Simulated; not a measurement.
# Rb2CuBiF6: a test of stability by relaxation and further scans

The task, for Rb2CuBiF6: relax the cell, disturb the structure and relax it again and break the symmetry and see whether a relaxation comes back.

Computed with an electronic-structure code (DFT PBE, scalar-relativistic, plane waves, PAW, unless a step's input says otherwise).

**1. The starting structure**

Symmetry: Fm-3m, No. 225, cubic system. Conventional cell: a = 9.047 Å, b = 9.047 Å, c = 9.047 Å, α = 90.00°, β = 90.00°, γ = 90.00°. Around Rb (site symmetry -43m) lie 12 F at 3.20 Å. Cu (site symmetry m-3m) has 6 F at 2.23 Å as nearest neighbours. Bi (site symmetry m-3m) has 6 F at 2.29 Å as nearest neighbours. Around F (site symmetry 4mm) lie 1 Cu at 2.23 Å and 1 Bi at 2.29 Å and 4 Rb at 3.20 Å.

Coordinates:

```cif
data_structure
_symmetry_space_group_name_H-M 'P 1'
_symmetry_Int_Tables_number 1
_cell_length_a 6.3970
_cell_length_b 6.3970
_cell_length_c 6.3970
_cell_angle_alpha 60.000
_cell_angle_beta 60.000
_cell_angle_gamma 60.000
_cell_volume 185.10
loop_
_atom_site_label
_atom_site_type_symbol
_atom_site_fract_x
_atom_site_fract_y
_atom_site_fract_z
_atom_site_occupancy
Rb1 Rb 0.75000 0.75000 0.75000 1
Rb2 Rb 0.25000 0.25000 0.25000 1
Cu1 Cu 0.50000 0.50000 0.50000 1
Bi1 Bi 0.00000 0.00000 0.00000 1
F1 F 0.74660 0.25340 0.25340 1
F2 F 0.25340 0.25340 0.74660 1
F3 F 0.25340 0.74660 0.74660 1
F4 F 0.25340 0.74660 0.25340 1
F5 F 0.74660 0.25340 0.74660 1
F6 F 0.74660 0.74660 0.25340 1
```

Source of the structure: the Materials Project (structure only).

**2. A first look at the start**

File input.yaml:

```yaml
crystal:
  lattice:
    - [0.0, 4.5233323055, 4.5233323055]
    - [4.5233323055, 0.0, 4.5233323055]
    - [4.5233323055, 4.5233323055, 0.0]
  atoms:
    - { symbol: Rb, position: [0.75, 0.75, 0.75] }
    - { symbol: Rb, position: [0.25, 0.25, 0.25] }
    - { symbol: Cu, position: [0.5, 0.5, 0.5], spin: 1.0 }
    - { symbol: Bi, position: [0.0, 0.0, 0.0] }
    - { symbol: F, position: [0.7466012, 0.2533988, 0.2533988] }
    - { symbol: F, position: [0.2533988, 0.2533988, 0.7466012] }
    - { symbol: F, position: [0.2533988, 0.7466012, 0.7466012] }
    - { symbol: F, position: [0.2533988, 0.7466012, 0.2533988] }
    - { symbol: F, position: [0.7466012, 0.2533988, 0.7466012] }
    - { symbol: F, position: [0.7466012, 0.7466012, 0.2533988] }
basis:
  ecutwfc: 420
kpoints:
  mp_grid: { grid: [4, 4, 4] }
hamiltonian:
  xc: pbe
scf:
  occupations: { method: gaussian, width: 0.1 }
  lower_state_search: "off"
output:
  forces: true
  stress: true
  eigenvalues: true
  populations: true
magnetization:
  spin_polarized: true
```

Command:

```
dft run input.yaml --threads 2 --pin off --max-ram 5120MiB --backend cpu --events-out ev --progress --plain --runs-dir out
```

The log of the run, shortened:

```text
Warning: RAYON_NUM_THREADS=2 ignored (pool sized by the plan → 2); use --threads N
[...]
Pseudopotentials: kind: paw
Pseudopotential: Rb, paw, valence charge 9, recommended cutoff 420 eV (normal), Rb.paw
Pseudopotential: Cu, paw, valence charge 19, recommended cutoff 420 eV (normal), Cu.paw
Pseudopotential: Bi, paw, valence charge 15, recommended cutoff 420 eV (normal), Bi.paw
Pseudopotential: F, paw, valence charge 7, recommended cutoff 420 eV (normal), F.paw
Functional definition: PBE
[...]
Crystal: 10 atoms, lattice volume = 185.100 Å³
Basis set: ecut = 420 eV, 3695 PW (Γ), exchange–correlation on 90×90×90 points (8 copies of the dense FFT grid, shifted against one another)
Bands: 58, of which v1, the nominal top of the filled ones, is band 47 counted from 1 (46 counted from 0)
Symmetry: 48 space group operations
[...]
WARN: the starting moments were not kept: the SCF closed with an absolute magnetisation of 3.2e-6 μB, where they sum to 1 μB in size (1 site). That is at most 0.1 of that sum. Measured as dr2_m measures the in/out step, that magnetisation stands 2.7e-12 eV from none, at or under the [...]
  atom   5  F      0.00179607    -0.00000000     0.00000000
  atom   6  F     -0.00000000    -0.00000000     0.00179607
  atom   7  F     -0.00179607     0.00000000    -0.00000000
  atom   8  F      0.00000000     0.00179607    -0.00000000
[...]
--- Stress (GPa, compression-positive) ---
        0.124397       0.000000      -0.000000
        0.000000       0.124397      -0.000000
        0.000000       0.000000       0.124397
  P = ⅓ Tr σ = 0.1244 GPa (1.244 kbar)
--- Band table (eV; the first three rows and the last of 16) ---
[...]
--- Löwdin populations: 10 sites ---
  site symbol       q [e]    m [muB]
     0     Rb      8.1638     0.0000
     1     Rb      8.1638     0.0000
     2     Cu     18.2011    -0.0000
     3     Bi     13.3826     0.0000
     4      F      7.6267    -0.0000
     5      F      7.6267    -0.0000
     6      F      7.6267    -0.0000
     7      F      7.6267    -0.0000
     8      F      7.6267    -0.0000
     9      F      7.6267    -0.0000
  spilling = 0.003492 (of n_electrons = 94.000000)
```

It took 43 s on 2 threads of Intel Xeon at 2.50GHz (Skylake/Cascade Lake), shared host; peak memory 0.62 GiB.

Site by site:

```
atom  Löwdin electrons
 Rb1              8.16
 Rb2              8.16
 Cu3             18.20
 Bi4             13.38
  F5              7.63
  F6              7.63
  F7              7.63
  F8              7.63
  F9              7.63
 F10              7.63
```

The Löwdin counts miss 0.33 of the 94 electrons, which the atomic orbitals do not span, so they are no charges.

The probe gives pressure 0.1 GPa, largest force 0.00 eV/Å, gap on this mesh 0.96 eV. The gap decides the next run's mesh: 6×6×6 points and a smearing of 0.02 eV.

(Part 1 of 4 ends here.)
